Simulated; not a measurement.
**CHBr2F: a spread of methods and bases**

Aim: run CHBr2F under a spread of inputs, and see what each costs and gives.

Method: the settings change from run to run; program: unnamed code, Gaussian basis.

### Step 1. The relaxed structure

The geometry comes from an earlier relaxation with PBE0-D4 in a triple-zeta def2 set; it is a stationary point.

SMILES `FC(Br)Br`, 5 atoms, charge 0, spin multiplicity 1.

Atoms are counted from 1 here; the program's logs count them from 0.

Bond lengths: F1–C2 1.338 Å, C2–Br3 1.927 Å, C2–Br4 1.927 Å, C2–H5 1.086 Å. Angles: F1–C2–Br3 109.7°, F1–C2–Br4 109.7°, F1–C2–H5 110.2°, Br3–C2–Br4 112.1°, Br3–C2–H5 107.6°, Br4–C2–H5 107.6°.

### Step 2. wB97X-V/pcseg-2

This run has the search for lower states set to light.

in.yaml

```yaml
crystal:
  periodic: [false, false, false]
  atoms:
    - {symbol: F, position_ang: [-0.590927, -0.199763, 1.255165]}
    - {symbol: C, position_ang: [-0.035418, 0.106012, 0.077317]}
    - {symbol: Br, position_ang: [1.782833, -0.531173, 0.033226]}
    - {symbol: Br, position_ang: [-1.097159, -0.632612, -1.351358]}
    - {symbol: H, position_ang: [-0.009429, 1.183938, -0.055750]}
basis:
  gaussian: {orbitals: pcseg-2}
hamiltonian: {xc: {name: wB97X-V}}
scf: {lower_state_search: light}
```

Run with:

```bash
dft run in.yaml --threads 4 --pin off --events-out ev --progress --plain --max-ram 10444MiB
```

What it wrote:

```text
Functional definition: wB97X-V
  name "wB97X-V"
  cite "Mardirossian & Head-Gordon, Phys. Chem. Chem. Phys. 16, 9904 (2014) doi:10.1039/C3CP54374A"
  cite "Becke, J. Chem. Phys. 107, 8554 (1997) doi:10.1063/1.475007"
  cite "Vydrov & Van Voorhis, J. Chem. Phys. 133, 244103 (2010) doi:10.1063/1.3521275"
  parameter omega = 0.3/bohr
  parameter cx = 0.167
  parameter cx1 = 0.603
  parameter cx2 = 1.194
  parameter css0 = 0.556
  parameter css1 = -0.257
  parameter cos0 = 1.219
  parameter cos1 = -1.850
  parameter b = 6.0
  parameter c = 0.01
  exchange = spin_sum(e_x_unif_sr(omega)*poly(b97_u_x, 1 - cx, cx1, cx2)) + cx*exact_x_sr(omega) + exact_x_lr(omega)
  correlation = spin_sum(e_c_pw_same_spin*poly(b97_u_same, css0, css1))
      + integral(e_c_pw_opposite_spin*poly(b97_u_opposite, cos0, cos1)) + vv10(b, c)
1139 factors; their error is unknown
186 factors; integrals over basis functions are off by at most 2.5e-5 eV
mean field evaluation 1: about -143850.7345 eV, gradient 2.6e1 eV
mean field evaluation 2: about -143850.6997 eV, gradient 2.9e1 eV
mean field evaluation 4: about -143851.9404 eV, gradient 6.7e-1 eV
mean field evaluation 8: about -143852.3718 eV, gradient 5.2e-2 eV
mean field evaluation 16: about -143852.3718 eV, gradient 2.1e-5 eV
mean field -143852.37183694 eV, -5286.4771583678 hartree, gradient 2.1e-5 eV, S^2 0.000000; 0 other end points of the search recorded, 0 dependent functions left out
reference -143852.37183536 eV, -5286.4771583097 hartree; 43, 43 occupied and 117, 117 virtual orbitals, 1139 factors
Total energy: -143852.37183536 eV, -5286.4771583097 hartree
```

Wall time 4.6 s (4 threads of Arm Neoverse V1, shared host); peak memory 0.54 GiB.

### Step 3. revPBE0/def2-mTZVP

This run has D3(BJ) dispersion, the search for lower states set to full.

in.yaml, as its differences from that of step 2:

```diff
@@ -9,4 +9,5 @@
 basis:
-  gaussian: {orbitals: pcseg-2}
-hamiltonian: {xc: {name: wB97X-V}}
-scf: {lower_state_search: light}
+  gaussian: {orbitals: def2-mTZVP}
+hamiltonian: {xc: {name: revPBE0}, dispersion: d3bj}
+scf: {lower_state_search: full}
+output: {forces: true}
```

The command is unchanged.

What it wrote, cut to the lines that bear on the results:

```text
Functional definition: revPBE0
  name "revPBE0"
  cite "Zhang & Yang, Phys. Rev. Lett. 80, 890 (1998) doi:10.1103/PhysRevLett.80.890"
  cite "Adamo & Barone, J. Chem. Phys. 110, 6158 (1999) doi:10.1063/1.478522"
  cite "Perdew, Burke & Ernzerhof, Phys. Rev. Lett. 77, 3865 (1996) doi:10.1103/PhysRevLett.77.3865"
[...]
996 factors; integrals over basis functions are off by at most 1.1e-3 eV
[...]
mean field -143852.45266564 eV, -5286.4801287678 hartree, gradient 2.5e-5 eV, S^2 0.000000; 0 other end points of the search recorded, 0 dependent functions left out
[...]
reference -143852.45269405 eV, -5286.4801298117 hartree; 43, 43 occupied and 70, 70 virtual orbitals, 996 factors
Total energy: -143852.71696268 eV, -5286.4898415049 hartree
Atom 0 at    -0.590927    -0.199763     1.255165 Å, force    -0.149567    -0.044349     0.314597 eV/Å
Atom 1 at    -0.035418     0.106012     0.077317 Å, force     0.044870     0.247639    -0.111716 eV/Å
Atom 2 at     1.782833    -0.531173     0.033226 Å, force     0.274191    -0.074686    -0.005154 eV/Å
Atom 3 at    -1.097159    -0.632612    -1.351358 Å, force    -0.162530    -0.090160    -0.215259 eV/Å
Atom 4 at    -0.009429     1.183938    -0.055750 Å, force    -0.006964    -0.038443     0.017531 eV/Å
Dipole moment:     0.028742     0.238531    -0.077246 e Å
```

Run time: 1.8 s. Hardware: 4 threads of Arm Neoverse V1, shared host.

Largest force 0.351 eV/Å, dipole 1.21 D.

### Step 4. RPBE/def2-SVPD

This run has charge -1, multiplicity 2, atoms shaken by 0.08 Å, D4 dispersion, the search for lower states set to full.

in.yaml

```yaml
crystal:
  periodic: [false, false, false]
  atoms:
    - {symbol: F, position_ang: [-0.558278, -0.277688, 1.172682]}
    - {symbol: C, position_ang: [-0.133145, 0.100148, 0.078594]}
    - {symbol: Br, position_ang: [1.866207, -0.511396, 0.055969]}
    - {symbol: Br, position_ang: [-1.165484, -0.552812, -1.417504]}
    - {symbol: H, position_ang: [0.036539, 1.111491, 0.014559]}
basis:
  gaussian: {orbitals: def2-SVPD}
total_charge: -1
magnetization: {spin_polarized: true, initial_magnetization: 1}
hamiltonian: {xc: {name: RPBE}, dispersion: d4}
scf: {lower_state_search: full}
output: {forces: true}
```

Same command.

What it wrote, cut to the lines that bear on the results:

```text
Functional definition: RPBE
  name "RPBE"
  cite "Hammer, Hansen & Nørskov, Phys. Rev. B 59, 7413 (1999) doi:10.1103/PhysRevB.59.7413"
  cite "Perdew, Burke & Ernzerhof, Phys. Rev. Lett. 77, 3865 (1996) doi:10.1103/PhysRevLett.77.3865"
[...]
1296 factors; their error is unknown
[...]
mean field -143833.90484554 eV, -5285.7985089513 hartree, gradient 4.7e-5 eV, S^2 0.752072; 9 other end points of the search recorded, 0 dependent functions left out
[...]
reference -143833.90488537 eV, -5285.7985104148 hartree; 44, 43 occupied and 89, 90 virtual orbitals, 1296 factors
Total energy: -143834.38727016 eV, -5285.8162377290 hartree
Atom 0 at    -0.558278    -0.277688     1.172682 Å, force    -3.169484    -1.975059     6.337039 eV/Å
Atom 1 at    -0.133145     0.100148     0.078594 Å, force     2.353578    -0.326890    -4.203276 eV/Å
Atom 2 at     1.866207    -0.511396     0.055969 Å, force     2.587213    -0.674293    -0.029250 eV/Å
Atom 3 at    -1.165484    -0.552812    -1.417504 Å, force    -1.702155    -0.549343    -1.775720 eV/Å
Atom 4 at     0.036539     1.111491     0.014559 Å, force    -0.069151     3.525584    -0.328793 eV/Å
Dipole moment:    -0.351835     0.242750     0.210710 e Å
```

It took 8 s on 4 threads of Arm Neoverse V1, shared host.

Largest force 7.356 eV/Å, ⟨S²⟩ 0.752.

### Step 5. PBE0-DH/6-31G*

Options: atoms shaken by 0.15 Å.

in.yaml

```yaml
crystal:
  periodic: [false, false, false]
  atoms:
    - {symbol: F, position_ang: [-0.652398, -0.189778, 1.042335]}
    - {symbol: C, position_ang: [-0.140290, 0.091246, 0.006364]}
    - {symbol: Br, position_ang: [1.845612, -0.593514, -0.101941]}
    - {symbol: Br, position_ang: [-0.913804, -0.584525, -1.334504]}
    - {symbol: H, position_ang: [0.108014, 1.262352, -0.072279]}
basis:
  gaussian: {orbitals: "6-31G*"}
hamiltonian: {xc: {name: PBE0-DH}}
```

The command is unchanged.

What it wrote, cut to the lines that bear on the results:

```text
Functional definition: PBE0-DH
  name "PBE0-DH"
  cite "Brémond & Adamo, J. Chem. Phys. 135, 024106 (2011) doi:10.1063/1.3604569"
  cite "Perdew, Burke & Ernzerhof, Phys. Rev. Lett. 77, 3865 (1996) doi:10.1103/PhysRevLett.77.3865"
[...]
965 factors; integrals over basis functions are off by at most 6.6e-4 eV
[...]
mean field -143815.59977803 eV, -5285.1258101278 hartree, gradient 4.2e-6 eV, S^2 0.000000; 0 other end points of the search recorded, 0 dependent functions left out
20 core orbitals not correlated: weight in the atoms' cores, before any rotation towards them, 1.000 or more for the frozen orbitals, at most 0.000 for the correlated occupied ones
reference -143815.59979054 eV, -5285.1258105876 hartree; 23, 23 occupied and 59, 59 virtual orbitals, 965 factors
second order -26.89109119 eV of doubles, -0.00000000 eV of singles
Total energy: -143818.96117694 eV, -5285.2493392593 hartree
```

Wall time 1.8 s (4 threads of Arm Neoverse V1, shared host).

### Step 6. CCSD(T)/pcseg-2

Options: the search for lower states set to light.

in.yaml

```yaml
crystal:
  periodic: [false, false, false]
  atoms:
    - {symbol: F, position_ang: [-0.590927, -0.199763, 1.255165]}
    - {symbol: C, position_ang: [-0.035418, 0.106012, 0.077317]}
    - {symbol: Br, position_ang: [1.782833, -0.531173, 0.033226]}
    - {symbol: Br, position_ang: [-1.097159, -0.632612, -1.351358]}
    - {symbol: H, position_ang: [-0.009429, 1.183938, -0.055750]}
basis:
  gaussian: {orbitals: pcseg-2}
hamiltonian: {xc: {name: HF}}
correlation: {method: ccsd_t}
scf: {lower_state_search: light}
```

Same command.

What it wrote, cut to the lines that bear on the results:

```text
Functional definition: HF
  name "HF"
  cite "Fock, Z. Phys. 61, 126 (1930) doi:10.1007/BF01340294"
  parent pbe
[...]
1007 factors; integrals over basis functions are off by at most 1.1e-3 eV
[...]
mean field -143751.98761031 eV, -5282.7881060821 hartree, gradient 5.4e-6 eV, S^2 0.000000; 0 other end points of the search recorded, 0 dependent functions left out
20 core orbitals not correlated: weight in the atoms' cores, before any rotation towards them, 1.000 or more for the frozen orbitals, at most 0.000 for the correlated occupied ones
reference -143751.98761031 eV, -5282.7881060821 hartree; 23, 23 occupied and 117, 117 virtual orbitals, 1007 factors
second order -23.21938105 eV of doubles, -0.00000000 eV of singles
cycle   1  -23.13273615 eV  change    8.7e-2 eV  update   1.0e-1
[...]
cycle   9  -23.76660317 eV  change   -1.8e-5 eV  update   2.3e-5
perturbative correction -0.92175171 eV, -0.0338737505 hartree
Total energy: -143776.67596519 eV, -5283.6953863894 hartree
```

It took 42 s on 4 threads of Arm Neoverse V1, shared host; peak memory 1.3 GiB.

T1 0.009.

### Step 7. r2SCAN/pcseg-2

Options: D4 dispersion.

in.yaml, as its differences from that of step 6:

```diff
@@ -10,4 +10,3 @@
   gaussian: {orbitals: pcseg-2}
-hamiltonian: {xc: {name: HF}}
-correlation: {method: ccsd_t}
-scf: {lower_state_search: light}
+hamiltonian: {xc: {name: r2SCAN}, dispersion: d4}
+output: {forces: true}
```

Launched as before.

What it wrote, cut to the lines that bear on the results:

```text
Functional definition: r2SCAN
  name "r2SCAN"
  cite "Furness, Kaplan, Ning, Perdew & Sun, J. Phys. Chem. Lett. 11, 8208 (2020) doi:10.1021/acs.jpclett.0c02405"
  cite "Furness, Kaplan, Ning, Perdew & Sun, J. Phys. Chem. Lett. 11, 9248 (2020) doi:10.1021/acs.jpclett.0c03077"
  parent r2scan
[...]
1105 factors; their error is unknown
[...]
mean field -143863.66530047 eV, -5286.8921854977 hartree, gradient 6.4e-6 eV, S^2 0.000000; 0 other end points of the search recorded, 0 dependent functions left out
[...]
reference -143863.66530967 eV, -5286.8921858356 hartree; 43, 43 occupied and 117, 117 virtual orbitals, 1105 factors
Total energy: -143863.69236286 eV, -5286.8931800221 hartree
Atom 0 at    -0.590927    -0.199763     1.255165 Å, force    -0.123685    -0.069498     0.262600 eV/Å
Atom 1 at    -0.035418     0.106012     0.077317 Å, force     0.008169     0.324845    -0.041019 eV/Å
Atom 2 at     1.782833    -0.531173     0.033226 Å, force     0.313681    -0.101117     0.008132 eV/Å
Atom 3 at    -1.097159    -0.632612    -1.351358 Å, force    -0.195983    -0.119157    -0.237040 eV/Å
Atom 4 at    -0.009429     1.183938    -0.055750 Å, force    -0.002182    -0.035073     0.007327 eV/Å
Dipole moment:     0.016340     0.236522    -0.051304 e Å
```

Run time: 3.1 s. Hardware: 4 threads of Arm Neoverse V1, shared host.

Largest force 0.330 eV/Å, dipole 1.17 D.

### Step 8. rPW86-PBE/aug-pcseg-2

This run has unrestricted orbitals, coordinates scaled by 0.96.

in.yaml

```yaml
crystal:
  periodic: [false, false, false]
  atoms:
    - {symbol: F, position_ang: [-0.567290, -0.191773, 1.204959]}
    - {symbol: C, position_ang: [-0.034001, 0.101771, 0.074224]}
    - {symbol: Br, position_ang: [1.711519, -0.509926, 0.031897]}
    - {symbol: Br, position_ang: [-1.053272, -0.607308, -1.297304]}
    - {symbol: H, position_ang: [-0.009052, 1.136580, -0.053520]}
basis:
  gaussian: {orbitals: aug-pcseg-2}
magnetization: {spin_polarized: true, initial_magnetization: 0}
hamiltonian: {xc: {name: rPW86-PBE}}
output: {forces: true}
```

Same command.

What it wrote, cut to the lines that bear on the results:

```text
Functional definition: rPW86-PBE
  name "rPW86-PBE"
  cite "Murray, Lee & Langreth, J. Chem. Theory Comput. 5, 2754 (2009) doi:10.1021/ct900365q"
  cite "Perdew, Burke & Ernzerhof, Phys. Rev. Lett. 77, 3865 (1996) doi:10.1103/PhysRevLett.77.3865"
  parent pbe
[...]
1312 factors; their error is unknown
[...]
mean field -143918.35903286 eV, -5288.9021430900 hartree, gradient 2.1e-5 eV, S^2 0.000000; 0 other end points of the search recorded, 0 dependent functions left out
[...]
reference -143918.35917299 eV, -5288.9021482398 hartree; 43, 43 occupied and 190, 190 virtual orbitals, 1312 factors
Total energy: -143918.35917299 eV, -5288.9021482398 hartree
Atom 0 at    -0.567290    -0.191773     1.204959 Å, force    -1.842407    -0.840297     3.894020 eV/Å
Atom 1 at    -0.034001     0.101771     0.074224 Å, force     0.622741     0.778877    -1.352483 eV/Å
Atom 2 at     1.711519    -0.509926     0.031897 Å, force     2.808244    -0.820512    -0.065444 eV/Å
Atom 3 at    -1.053272    -0.607308    -1.297304 Å, force    -1.651292    -0.977689    -2.209584 eV/Å
Atom 4 at    -0.009052     1.136580    -0.053520 Å, force     0.062714     1.859621    -0.266509 eV/Å
Dipole moment:     0.010098     0.201144    -0.035727 e Å
```

Wall time 15 s (4 threads of Arm Neoverse V1, shared host); peak memory 0.51 GiB.

Largest force 4.389 eV/Å, dipole 0.98 D, ⟨S²⟩ 0.000.

### Step 9. wPBEh/aug-cc-pVDZ

Options: the search for lower states set to light.

in.yaml

```yaml
crystal:
  periodic: [false, false, false]
  atoms:
    - {symbol: F, position_ang: [-0.590927, -0.199763, 1.255165]}
    - {symbol: C, position_ang: [-0.035418, 0.106012, 0.077317]}
    - {symbol: Br, position_ang: [1.782833, -0.531173, 0.033226]}
    - {symbol: Br, position_ang: [-1.097159, -0.632612, -1.351358]}
    - {symbol: H, position_ang: [-0.009429, 1.183938, -0.055750]}
basis:
  gaussian: {orbitals: aug-cc-pVDZ}
hamiltonian: {xc: {name: wPBEh}}
scf: {lower_state_search: light}
```

Launched as before.

What it wrote, cut to the lines that bear on the results:

```text
Functional definition: wPBEh
  name "wPBEh"
  cite "Heyd, Scuseria & Ernzerhof, J. Chem. Phys. 118, 8207 (2003) doi:10.1063/1.1564060"
  cite "Krukau, Vydrov, Izmaylov & Scuseria, J. Chem. Phys. 125, 224106 (2006) doi:10.1063/1.2404663"
  cite "Heyd & Scuseria, J. Chem. Phys. 120, 7274 (2004) doi:10.1063/1.1668634"
  cite "Ernzerhof & Perdew, J. Chem. Phys. 109, 3313 (1998) doi:10.1063/1.476928"
  cite "Perdew, Burke & Ernzerhof, Phys. Rev. Lett. 77, 3865 (1996) doi:10.1103/PhysRevLett.77.3865"
  parent pbe
[...]
1318 factors; integrals over basis functions are off by at most 1.0e-3 eV
123 factors; integrals over basis functions are off by at most 7.1e-7 eV
[...]
mean field -143840.90232397 eV, -5286.0556615407 hartree, gradient 5.0e-5 eV, S^2 0.000000; 0 other end points of the search recorded, 0 dependent functions left out
reference -143840.90238569 eV, -5286.0556638088 hartree; 43, 43 occupied and 84, 84 virtual orbitals, 1318 factors
Total energy: -143840.90238569 eV, -5286.0556638088 hartree
```

Wall time 2.2 s (4 threads of Arm Neoverse V1, shared host).

### Step 10. PBEsol/cc-pVTZ

Options: charge +1, multiplicity 2, the search for lower states set to full.

in.yaml, as its differences from that of step 9:

```diff
@@ -9,4 +9,7 @@
 basis:
-  gaussian: {orbitals: aug-cc-pVDZ}
-hamiltonian: {xc: {name: wPBEh}}
-scf: {lower_state_search: light}
+  gaussian: {orbitals: cc-pVTZ}
+total_charge: 1
+magnetization: {spin_polarized: true, initial_magnetization: 1}
+hamiltonian: {xc: {name: PBEsol}}
+scf: {lower_state_search: full}
+output: {forces: true}
```

Launched as before.

What it wrote, cut to the lines that bear on the results:

```text
Functional definition: PBEsol
  name "PBEsol"
  cite "Perdew et al., Phys. Rev. Lett. 100, 136406 (2008) doi:10.1103/PhysRevLett.100.136406"
  cite "Perdew, Burke & Ernzerhof, Phys. Rev. Lett. 77, 3865 (1996) doi:10.1103/PhysRevLett.77.3865"
  parent pbesol
[...]
1118 factors; their error is unknown
[...]
mean field -143728.39773391 eV, -5281.9211941141 hartree, gradient 7.4e-6 eV, S^2 0.751925; 14 other end points of the search recorded, 0 dependent functions left out
[...]
reference -143728.39776364 eV, -5281.9211952068 hartree; 43, 42 occupied and 117, 118 virtual orbitals, 1118 factors
Total energy: -143728.39776364 eV, -5281.9211952068 hartree
Atom 0 at    -0.590927    -0.199763     1.255165 Å, force     0.241265    -0.047108    -0.498173 eV/Å
Atom 1 at    -0.035418     0.106012     0.077317 Å, force    -0.742797     0.505522     1.507831 eV/Å
Atom 2 at     1.782833    -0.531173     0.033226 Å, force    -0.055499    -0.462330    -0.552919 eV/Å
Atom 3 at    -1.097159    -0.632612    -1.351358 Å, force     0.492357    -0.443124    -0.289660 eV/Å
Atom 4 at    -0.009429     1.183938    -0.055750 Å, force     0.064674     0.447041    -0.167079 eV/Å
Dipole moment:     0.052719     0.232324    -0.126679 e Å
```

Wall time 17 s (4 threads of Arm Neoverse V1, shared host); peak memory 0.45 GiB.

Largest force 1.755 eV/Å, ⟨S²⟩ 0.752.

### Step 11. All runs side by side

```csv
level,charge,multiplicity,geometry,functions,energy (eV),time
wB97X-V/pcseg-2,0,1,relaxed,160,-143852.372,4.6 s
revPBE0/def2-mTZVP,0,1,relaxed,113,-143852.717,1.8 s
RPBE/def2-SVPD,-1,2,shaken,133,-143834.387,8 s
PBE0-DH/6-31G*,0,1,shaken,102,-143818.961,1.8 s
CCSD(T)/pcseg-2,0,1,relaxed,160,-143776.676,42 s
r2SCAN/pcseg-2,0,1,relaxed,160,-143863.692,3.1 s
rPW86-PBE/aug-pcseg-2,0,1,scaled,233,-143918.359,15 s
wPBEh/aug-cc-pVDZ,0,1,relaxed,127,-143840.902,2.2 s
PBEsol/cc-pVTZ,1,2,relaxed,160,-143728.398,17 s
```

### Step 12. What came out

| quantity | value |
| --- | --- |
| runs | 9 |
| quickest | revPBE0/def2-mTZVP, 1.8 s |
| slowest | CCSD(T)/pcseg-2, 42 s |
| spread of total energies, same state and geometry | 87.0 eV |
| dipole, same state and geometry | 1.17 to 1.21 D |

CCSD(T)/pcseg-2 took 24 times as long as revPBE0/def2-mTZVP. The jobs differ in tasks and options as well as level. The totals spread over 87 eV; they can't be compared across methods or bases. At the PBE0-D4/def2-TZVP geometry and in the same state, runs without warnings or point charges leave forces up to 0.35 eV/Å (revPBE0/def2-mTZVP), against 4.4 eV/Å where the atoms were moved.
